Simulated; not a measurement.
# Bi2Rh3S2: further runs on the relaxed cell

This session takes Bi2Rh3S2 and sets out to relax it again with other functionals.

Program: an electronic-structure code. Level of theory: DFT PBE, scalar-relativistic, plane waves, PAW. These are calculated values, not measurements.

## (1) Starting point

The structure is monoclinic, space group C2/m (No. 12). The conventional cell has a = 11.486 Å, b = 8.426 Å, c = 8.115 Å, α = 90.00°, β = 133.35°, γ = 90.00°. Around Bi (site symmetry m) lie 6 Rh at 2.85 to 2.92 Å. Bi (site symmetry m) is surrounded by 6 Rh at 2.89 to 3.03 Å. Rh (site symmetry -1) is surrounded by 2 S at 2.31 Å. Around Rh (site symmetry 2) lie 2 S at 2.31 Å. Around Rh (site symmetry m) lie 2 S at 2.31 Å. Around S (site symmetry 1) lie 3 Rh at 2.31 Å.

Coordinates:

```cif
data_structure
_symmetry_space_group_name_H-M 'C2/m'
_symmetry_Int_Tables_number 12
_cell_length_a 11.4865
_cell_length_b 8.4263
_cell_length_c 8.1149
_cell_angle_alpha 90.000
_cell_angle_beta 133.347
_cell_angle_gamma 90.000
_cell_volume 571.17
loop_
_atom_site_label
_atom_site_type_symbol
_atom_site_symmetry_multiplicity
_atom_site_Wyckoff_symbol
_atom_site_fract_x
_atom_site_fract_y
_atom_site_fract_z
_atom_site_occupancy
Bi1 Bi 4 i 0.99249 0.00000 0.24432 1
Bi2 Bi 4 i 0.49820 0.00000 0.24726 1
Rh1 Rh 4 e 0.25000 0.75000 0.00000 1
Rh2 Rh 4 g 0.00000 0.75284 0.00000 1
Rh3 Rh 4 i 0.24301 0.00000 0.23927 1
S1 S 8 j 0.27319 0.73038 0.30537 1
```

It goes back to an entry of the Materials Project.

This cell was relaxed beforehand with the same method: volume 20.40 Å³/atom, gap on the mesh none (metal).

## (2) Relaxing with PBEsol

Contents of input.yaml:

```yaml
crystal:
  lattice:
    - [5.7430456018, -4.2131367597, -0.0459722793]
    - [5.7430456018, 4.2131367597, -0.0459722793]
    - [-5.5227746391, 0.0, 5.9455917527]
  atoms:
    - { symbol: Bi, position: [0.9924926109, 0.9924926109, 0.2443162289] }
    - { symbol: Bi, position: [0.4982024005, 0.4982024005, 0.2472591182] }
    - { symbol: Bi, position: [0.5017975995, 0.5017975995, 0.7527408818] }
    - { symbol: Bi, position: [0.0075073891, 0.0075073891, 0.7556837711] }
    - { symbol: Rh, position: [0.5, 0.0, 0.0] }
    - { symbol: Rh, position: [0.24716118, 0.75283882, 0.0] }
    - { symbol: Rh, position: [0.75283882, 0.24716118, 0.0] }
    - { symbol: Rh, position: [0.0, 0.5, 0.0] }
    - { symbol: Rh, position: [0.2430111243, 0.2430111243, 0.2392657742] }
    - { symbol: Rh, position: [0.7569888757, 0.7569888757, 0.7607342258] }
    - { symbol: S, position: [0.5428097103, 0.0035657347, 0.305372778] }
    - { symbol: S, position: [0.0035657347, 0.5428097103, 0.305372778] }
    - { symbol: S, position: [0.4571902897, 0.9964342653, 0.694627222] }
    - { symbol: S, position: [0.9964342653, 0.4571902897, 0.694627222] }
basis:
  ecutwfc: 420
kpoints:
  mp_grid: { grid: [6, 6, 6] }
hamiltonian:
  xc: pbesol
scf:
  occupations: { method: gaussian, width: 0.1 }
output:
  forces: true
  stress: true
  eigenvalues: true
  write_density: true
  write_potential: true
  elf: true
  volumetric_format: npy
relax:
  adjacent_minimum: "off"
  f_tol: 0.005
  max_steps: 50
  cell: { stress_tol: 0.05 }
```

The run is started by

```
$ dft run input.yaml --threads 8 --pin off --max-ram 22528MiB --backend cpu --events-out ev --progress --plain --runs-dir out
```

Standard output:

```text
Warning: RAYON_NUM_THREADS=8 ignored (pool sized by the plan → 8); use --threads N
Engine: dft, x86_64-unknown-linux-gnu
Pseudopotentials: kind: paw
Pseudopotential: Bi, paw, valence charge 15, recommended cutoff 420 eV (normal), Bi.paw
Pseudopotential: Rh, paw, valence charge 17, recommended cutoff 420 eV (normal), Rh.paw
Pseudopotential: S, paw, valence charge 6, recommended cutoff 420 eV (normal), S.paw
Functional definition: PBEsol
  exchange = pbesol_x
  correlation = pbesol_c
Crystal: 14 atoms, lattice volume = 285.583 Å³
Basis set: ecut = 420 eV, 5581 PW (Γ), exchange–correlation on 96×96×120 points (8 copies of the dense FFT grid, shifted against one another)
Bands: 112, of which v1, the nominal top of the filled ones, is band 93 counted from 1 (92 counted from 0)
Symmetry: 4 space group operations
Space group: C2/m (ITA 12), of the structure as read, at distance tolerance 6.6e-5 Å
k-points: 68 of 216
Non-local potential: Bi, projectors of the file, l = 0: 2, l = 1: 2, l = 2: 2, l = 3: 2
Non-local potential: Rh, projectors of the file, l = 0: 3, l = 1: 2, l = 2: 2, l = 3: 1
Non-local potential: S, projectors of the file, l = 0: 2, l = 1: 2, l = 2: 2
PAW form: soft (Blöchl's): semilocal exchange-correlation on the pseudo side does not see the compensation charge
PAW frozen core: Bi, regenerated for the run's functional, and the local potential with it (the file was generated under x = pbe(κ = 0.804, μ = 0.2195149727645171), c = pbe(β = 0.06672455060314922))
PAW frozen core: Rh, regenerated for the run's functional, and the local potential with it (the file was generated under x = pbe(κ = 0.804, μ = 0.2195149727645171), c = pbe(β = 0.06672455060314922))
PAW frozen core: S, regenerated for the run's functional, and the local potential with it (the file was generated under x = pbe(κ = 0.804, μ = 0.2195149727645171), c = pbe(β = 0.06672455060314922))
PAW one-centre angular grid: Bi, 590 points (default); XC on 64 Gauss nodes
PAW one-centre angular grid: Rh, 590 points (default); XC on 64 Gauss nodes
PAW one-centre angular grid: S, 110 points (default); XC on 64 Gauss nodes
Initial density: superposition of atomic densities (neutral atoms: chi_scale 0, normalization atom), corrected by the library's trained network
Initial wavefunctions: pseudopotential atomic-orbital guess
Functional: x = pbesol(κ = 0.804, μ = 0.12345679012345678), c = pbesol(β = 0.046)
SCF iter   1: F=—  HF=-90545.790549 eV  |F-HF|=—  |Δ(HF+E_count)|=         —  Δρ=1.06e-2  dr2=4.09e-1  ethr=1.77e-3  ⟨swp⟩=5.9  Hψ=28011  notcnv=0  defer=86
preconditioner: auto → Kerker (q_TF=auto, 2.540 Å⁻¹)  [metal: Δε(μ)=0.006 eV  Ē_g=12.854 eV  σ=0.100 eV  W_gap=0.03  n_scr=78 (ndim 8)  ℏωp=25.8 eV  f_vac=0.002  D(μ)=9.04/eV (n_scr^D=68)]
SCF iter   2: F=—  HF=-90545.736970 eV  |F-HF|=—  |Δ(HF+E_count)|=   5.36e-2  Δρ=5.22e-3  dr2=1.36e-1  ethr=2.20e-4  ⟨swp⟩=1.0  Hψ=8772  notcnv=0  defer=107
SCF iter   3: F=—  HF=-90545.709057 eV  |F-HF|=—  |Δ(HF+E_count)|=   2.79e-2  Δρ=1.07e-3  dr2=8.62e-3  ethr=7.34e-5  ⟨swp⟩=2.0  Hψ=9883  notcnv=0  defer=107
SCF iter   4: F=—  HF=-90545.707172 eV  |F-HF|=—  |Δ(HF+E_count)|=   1.89e-3  Δρ=3.06e-4  dr2=5.19e-4  ethr=4.64e-6  ⟨swp⟩=2.0  Hψ=9700  notcnv=0  defer=107
SCF iter   5: F=—  HF=-90545.707086 eV  |F-HF|=—  |Δ(HF+E_count)|=   8.60e-5  Δρ=9.49e-5  dr2=5.54e-5  ethr=2.79e-7  ⟨swp⟩=2.0  Hψ=9619  notcnv=0  defer=107
SCF iter   6: F=—  HF=-90545.706668 eV  |F-HF|=—  |Δ(HF+E_count)|=   4.17e-4  Δρ=3.78e-5  dr2=8.15e-6  ethr=2.98e-8  ⟨swp⟩=2.2  Hψ=10068  notcnv=0  defer=242
SCF iter   7: F=—  HF=-90545.706668 eV  |F-HF|=—  |Δ(HF+E_count)|=   8.34e-8  Δρ=1.35e-5  dr2=1.37e-6  ethr=4.38e-9  ⟨swp⟩=2.1  Hψ=9709  notcnv=0  defer=247
SCF iter   8: F=—  HF=-90545.706668 eV  |F-HF|=—  |Δ(HF+E_count)|=   3.88e-8  Δρ=6.34e-6  dr2=1.25e-7  ethr=7.34e-10  ⟨swp⟩=2.0  Hψ=9729  notcnv=0  defer=247
SCF iter   9: F=-90545.706668 eV  HF=-90545.706668 eV  |F-HF|=5.20e-9  |Δ(HF+E_count)|=   1.02e-8  Δρ=2.42e-6  dr2=1.30e-8  ethr=5.38e-11  ⟨swp⟩=14.7  Hψ=58336  notcnv=0
SCF 1 converged in 9 iterations: F = -90545.706668 eV  dr2 = 1.30e-8
relax step   1: F+E_penalty+E_count = -90545.70666827 eV  Δ(F+E_penalty+E_count) = +0.000e0 eV  max|allowed force component| = 3.054e-1 eV/Å  Δτ_max = 0.0000 Å  P = -5.163 GPa  Ω = 285.583 Å³  (9 SCF iters, dr2 threshold 1.00e-7 eV, accepted)
[... from here on, the SCF cycles and remarks between the steps are left out ...]
relax step   2: F+E_penalty+E_count = -90545.48756973 eV  Δ(F+E_penalty+E_count) = +2.191e-1 eV  max|allowed force component| = 6.495e-1 eV/Å  Δτ_max = 0.1084 Å  P = +8.367 GPa  Ω = 251.646 Å³  energy of the carried Pulay correction = +1.060e-2 eV  (7 SCF iters, dr2 threshold 1.40e-6 eV, rejected (line search))
relax step   3: F+E_penalty+E_count = -90545.92930411 eV  Δ(F+E_penalty+E_count) = -2.226e-1 eV  max|allowed force component| = 1.214e-1 eV/Å  Δτ_max = 0.0338 Å  P = -1.011 GPa  Ω = 272.653 Å³  energy of the carried Pulay correction = +3.885e-3 eV  (11 SCF iters, accepted)
relax step   4: F+E_penalty+E_count = -90545.93920088 eV  Δ(F+E_penalty+E_count) = -9.897e-3 eV  max|allowed force component| = 7.552e-2 eV/Å  Δτ_max = 0.0204 Å  P = +0.161 GPa  Ω = 270.031 Å³  energy of the carried Pulay correction = +4.695e-3 eV  (6 SCF iters, dr2 threshold 1.40e-6 eV, accepted)
relax step   5: F+E_penalty+E_count = -90545.94087132 eV  Δ(F+E_penalty+E_count) = -1.670e-3 eV  max|allowed force component| = 3.566e-2 eV/Å  Δτ_max = 0.0127 Å  P = -0.064 GPa  Ω = 269.557 Å³  energy of the carried Pulay correction = +4.842e-3 eV  (6 SCF iters, dr2 threshold 3.56e-7 eV, accepted)
relax step   6: F+E_penalty+E_count = -90545.94135076 eV  Δ(F+E_penalty+E_count) = -4.794e-4 eV  max|allowed force component| = 1.976e-3 eV/Å  Δτ_max = 0.0062 Å  P = -0.001 GPa  Ω = 269.837 Å³  energy of the carried Pulay correction = +4.755e-3 eV  (6 SCF iters, dr2 threshold 7.95e-8 eV, accepted)
relax step   7: F+E_penalty+E_count = -90545.93652957 eV  Δ(F+E_penalty+E_count) = +4.821e-3 eV  max|allowed force component| = 2.104e-3 eV/Å  Δτ_max = 0.0000 Å  P = +0.002 GPa  Ω = 269.837 Å³  stress off target by 1.50e-2 GPa  SCF on the basis re-selected at this cell (its energy is not comparable with the rows above)  (6 SCF iters)
basis re-selected at this cell: Δ(F+E_penalty+E_count) = +4.821e-3 eV, ΔP = +0.003 GPa vs the last step (what re-selecting the basis moved, of the pressure what is left beyond the Pulay correction that the steps carried, after the strain that the cell walked since its last selection, with what the two solves' SCF thresholds leave and, on support functions, any second-order correction that the steps lacked; it is no measure of the basis error at this ecutwfc). The dense FFT grid was sized anew with the basis: this SCF ran on 48×48×54 points, the steps before it on 48×48×60, so part of this shift can come from that change (see relax.cell in the input reference). This SCF's stress stands 1.50e-2 GPa from its target on what of the cell is left free (relax.cell.stress_tol is 5.00e-2 GPa) and its largest allowed force component is 2.10e-3 eV/Å (relax.f_tol is 5.00e-3 eV/Å): within both
SCF converged after 6 iterations
Free energy (F): -90545.936530 eV
Harris-Foulkes:  -90545.936530 eV  (|F-HF|=2.91e-11)
Internal energy: -90545.891840 eV  (E = F + TS)
E sigma→0 (E₀):  -90545.914185 eV
Entropy (-TS):   -0.044689 eV (-3.192 meV/atom)
Fermi energy:    14.313940 eV
--- Per-component energies (eV) ---
  E_band       = -1343.607837
  E_kinetic    = 5099.508745
  E_local      = -21661.885056  (includes V_loc(G=0)·N_el)
  E_nonlocal   = 4517.509970
  E_hartree    = 8058.377118
  E_xc         = -2314.162507
  E_vxc        = -2600.583999  (∫ρ·V_xc dr)
  E_paw        = -65528.064800  (= ΣΔE_a)
  E_vpaw       = -2814.915135  (= ΣTr[D̂ρ^β])
  E_aug_tail   = 0.003141  (compensation charges beyond the density's cutoff)
  E_ewald      = -18719.442456
  E_core_change = 2.264004  (= ΣΔE_core)
  E_smearing   = -0.044689  (= −TS)
  E_closure    = -0.000000  (closes the sum)
  Σ components = -90545.936530   (vs F -90545.936530, Δ=0.00e0)
--- Forces (eV/Å), atoms counted from 1 ---
  atom   1  Bi    -0.00210428    -0.00000000     0.00118353
  atom   2  Bi     0.00059669    -0.00000000     0.00101215
  atom   3  Bi    -0.00059669     0.00000000    -0.00101215
  atom   4  Bi     0.00210428     0.00000000    -0.00118353
  atom   5  Rh     0.00000000     0.00000000    -0.00000000
  atom   6  Rh    -0.00000000     0.00084730     0.00000000
  atom   7  Rh     0.00000000    -0.00084730     0.00000000
  atom   8  Rh     0.00000000     0.00000000     0.00000000
  atom   9  Rh    -0.00003428    -0.00000000    -0.00060393
  atom  10  Rh     0.00003428     0.00000000     0.00060393
  atom  11  S     -0.00078527     0.00153602     0.00189306
  atom  12  S     -0.00078527    -0.00153602     0.00189306
  atom  13  S      0.00078527    -0.00153602    -0.00189306
  atom  14  S      0.00078527     0.00153602    -0.00189306
  max |Σ_I F_I| component: 0.00e0 eV/Å
--- Stress (GPa, compression-positive) ---
        0.004615      -0.000000      -0.010709
       -0.000000      -0.002370      -0.000000
       -0.010709      -0.000000       0.004051
  P = ⅓ Tr σ = 0.0021 GPa (0.021 kbar)
--- Band table (eV; the first three rows and the last of 68) ---
  k-point 0: bands = ["-64.2323", "-64.2304", "-64.1592", "-64.1584", "-64.1082", "-64.1057", "-32.5752", "-32.5740", "-32.4962", "-32.4072", "-32.3403", "-32.3291", "-32.1001", "-32.0907", "-32.0161", "-32.0155", "-31.9855", "-31.9808", "-31.9631", "-31.9471", "-31.9319", "-31.9223", "-31.9027", "-31.8770", "-8.6699", "-8.6694", "-8.6694", "-8.6665", "-8.6632", "-8.6559", "-8.6510", "-8.6499", "-8.6482", "-8.6444", "-8.6440", "-8.6393", "-8.6387", "-8.6351", "-8.6329", "-8.6325", "-8.6261", "-8.6141", "-8.6085", "-8.5911", "-0.5811", "0.6158", "0.7227", "0.7430", "2.6946", "3.2311", "3.2694", "3.4189", "7.2474", "7.5151", "7.5159", "7.5210", "7.6951", "7.8349", "9.3936", "9.5449", "9.6078", "10.0011", "10.0897", "10.1442", "10.2704", "10.2878", "10.5453", "10.5592", "10.5608", "10.6250", "10.6746", "10.9076", "10.9364", "10.9818", "11.1709", "11.4535", "11.5881", "11.6273", "11.7758", "12.0391", "12.1020", "12.5198", "12.5233", "12.7346", "12.9045", "12.9526", "12.9743", "12.9840", "13.0310", "13.1585", "13.5271", "14.3525", "14.5779", "15.1539", "15.4831", "15.5160", "15.6352", "15.9688", "16.4340", "16.7756", "16.8427", "17.0772", "17.2494", "17.8388", "17.9299", "17.9788", "18.1329", "18.1879", "18.4988", "18.6226", "19.0098", "19.1307"]
[... 3 lines left out ...]
--- Relaxed structure (6 steps of the walk, 5 accepted, 1 SCFs on fresh bases) ---
  F+E_penalty+E_count = -90545.93652957 eV   max|allowed force component| = 2.104e-3 eV/Å   (the final SCF, on the basis selected at the relaxed cell)
  cell:  # Å, volume = 269.8371 Å³
    - [5.6431318872510765, -4.153523523571748, -0.022570803157737872]
    - [5.6431318872510765, 4.153523523571748, -0.022570803157737886]
    - [-5.403809415461227, -1.5449127372683465e-17, 5.777798289048633]
  atoms:
    - { symbol: Bi, position: [0.9932546453004332, 0.9932546453004332, 0.24970650322336105] }
    - { symbol: Bi, position: [0.49860604973460043, 0.49860604973460043, 0.24756315343114643] }
    - { symbol: Bi, position: [0.5013939502653998, 0.5013939502653998, 0.7524368465688538] }
    - { symbol: Bi, position: [0.006745354699567052, 0.006745354699567052, 0.750293496776639] }
    - { symbol: Rh, position: [0.49999999999999994, 4.119968255444917e-17, 4.336808689942018e-19] }
    - { symbol: Rh, position: [0.24700053764509547, 0.7529994623549048, 8.673617379884035e-19] }
    - { symbol: Rh, position: [0.7529994623549048, 0.24700053764509547, 8.673617379884035e-19] }
    - { symbol: Rh, position: [4.0657581468206416e-17, 0.49999999999999994, 0.0] }
    - { symbol: Rh, position: [0.24366927895132695, 0.24366927895132695, 0.24317330894036843] }
    - { symbol: Rh, position: [0.7563307210486732, 0.7563307210486732, 0.756826691059632] }
    - { symbol: S, position: [0.5455956063314871, 0.004083504732094623, 0.31134881911866696] }
    - { symbol: S, position: [0.004083504732094623, 0.5455956063314871, 0.31134881911866696] }
    - { symbol: S, position: [0.45440439366851315, 0.9959164952679054, 0.6886511808813333] }
    - { symbol: S, position: [0.9959164952679054, 0.4544043936685132, 0.6886511808813333] }
```

It took 2.9 min on 8 threads of Intel Xeon at 2.70GHz, shared host; peak memory 2.6 GiB.

The steps of the relaxation:

| step | E - E(step 1) (eV/cell) | largest force component (eV/Å) | pressure (GPa) | volume (Å³) |
| --- | --- | --- | --- | --- |
| 1 | 0.0000 | 0.3054 | -5.16 | 285.58 |
| 2 | 0.2191 | 0.6495 | 8.37 | 251.65 |
| 3 | -0.2226 | 0.1214 | -1.01 | 272.65 |
| 4 | -0.2325 | 0.0755 | 0.16 | 270.03 |
| 5 | -0.2342 | 0.0357 | -0.06 | 269.56 |
| 6 | -0.2347 | 0.0020 | 0.00 | 269.84 |
| 7 | -0.2299 | 0.0021 | 0.00 | 269.84 |

Step 1 is the start. Step 7 repeats the geometry before it on a plane-wave basis chosen anew for that cell, so its energy need not be comparable with the rows above. Step 2 was tried and not accepted.

Lengths and angles in the start's conventional setting:

|  | before | after | change |
| --- | --- | --- | --- |
| a (Å) | 11.486 | 11.286 | -1.7 % |
| b (Å) | 8.426 | 8.307 | -1.4 % |
| c (Å) | 8.115 | 7.911 | -2.5 % |
| β (°) | 133.35 | 133.31 | 0.0 % |
| volume (Å³/atom) | 20.40 | 19.27 | -5.5 % |
| shortest distance (Å) | 2.305 | 2.283 | -1.0 % |
| space group (0.01 Å) | C2/m | C2/m | same |

Forces and stress were held to the start's 4 operations: a distortion of lower symmetry was not tested.

The maps below are laid out on this run's own conventional cell (a, b, c = 11.286, 8.307, 7.911 Å).

Density in a lattice plane of the grid's cell (edges 11.29 and 7.91 Å, at 0.000 of the third edge), which holds Bi and Rh.

Values in e/Å³, 8 rows by 12 columns:
```
 0.55  2.21  0.22  0.05  0.04  0.08  0.70  2.14  0.24  0.78  2.97  0.24
 8.10  1.32  0.06  0.04  0.05  0.92  8.20  0.95  0.86 14.65  1.21  0.71
 0.88  0.08  0.05  0.04  0.16  1.88  0.66  0.20  1.80  0.73  0.20  1.76
 0.08  0.14  0.11  0.07  0.22  0.22  0.10  0.22  0.22  0.07  0.11  0.14
 0.88  1.76  0.20  0.73  1.80  0.20  0.66  1.88  0.16  0.04  0.05  0.08
 8.10  0.71  1.21 14.65  0.86  0.95  8.20  0.92  0.05  0.04  0.06  1.32
 0.55  0.24  2.97  0.78  0.24  2.14  0.70  0.08  0.04  0.05  0.22  2.21
 0.13  0.25  0.26  0.11  0.12  0.13  0.10  0.13  0.12  0.11  0.26  0.25
```
Columns run along the first of these edges and rows up along the second, over one cell in 12 and 8 even steps from the bottom left corner. Atoms in the plane (fractional): Bi at (0.99, 0.25), Bi at (0.50, 0.25), Bi at (0.50, 0.75), Bi at (0.01, 0.75), Rh at (0.24, 0.24), Rh at (0.76, 0.76).

ELF in the same plane.

Ten even steps from '0' (0.03) to '9' (0.76):
```
234332100011345432233322
434531000024534432587323
114510000254114426996244
135200001451144359973451
563000003553543367534553
620000014554323333324566
124421133442124433112442
666542333332345541000002
535543576334535530000036
115437995344115410000253
144269962441145200001541
432378523443542000013543
222333223454311000123343
123332212222122221223332
```
Columns run along the first of these edges and rows up along the second, over one cell in 24 and 14 even steps from the bottom left corner. Atoms in the plane (fractional): Bi at (0.99, 0.25), Bi at (0.50, 0.25), Bi at (0.50, 0.75), Bi at (0.01, 0.75), Rh at (0.24, 0.24), Rh at (0.76, 0.76).

Both are smooth fields of the valence electrons: close to the nuclei they are not physical.

Outside the cores ELF peaks at 0.93 in the shell around S, 0.8 Å from S; 0.85 beside S, off the lines to its neighbours, 0.8 Å from S; 0.51 beside Bi, off the lines to its neighbours, 1.2 Å from Bi.

[end of part 1 of 4]
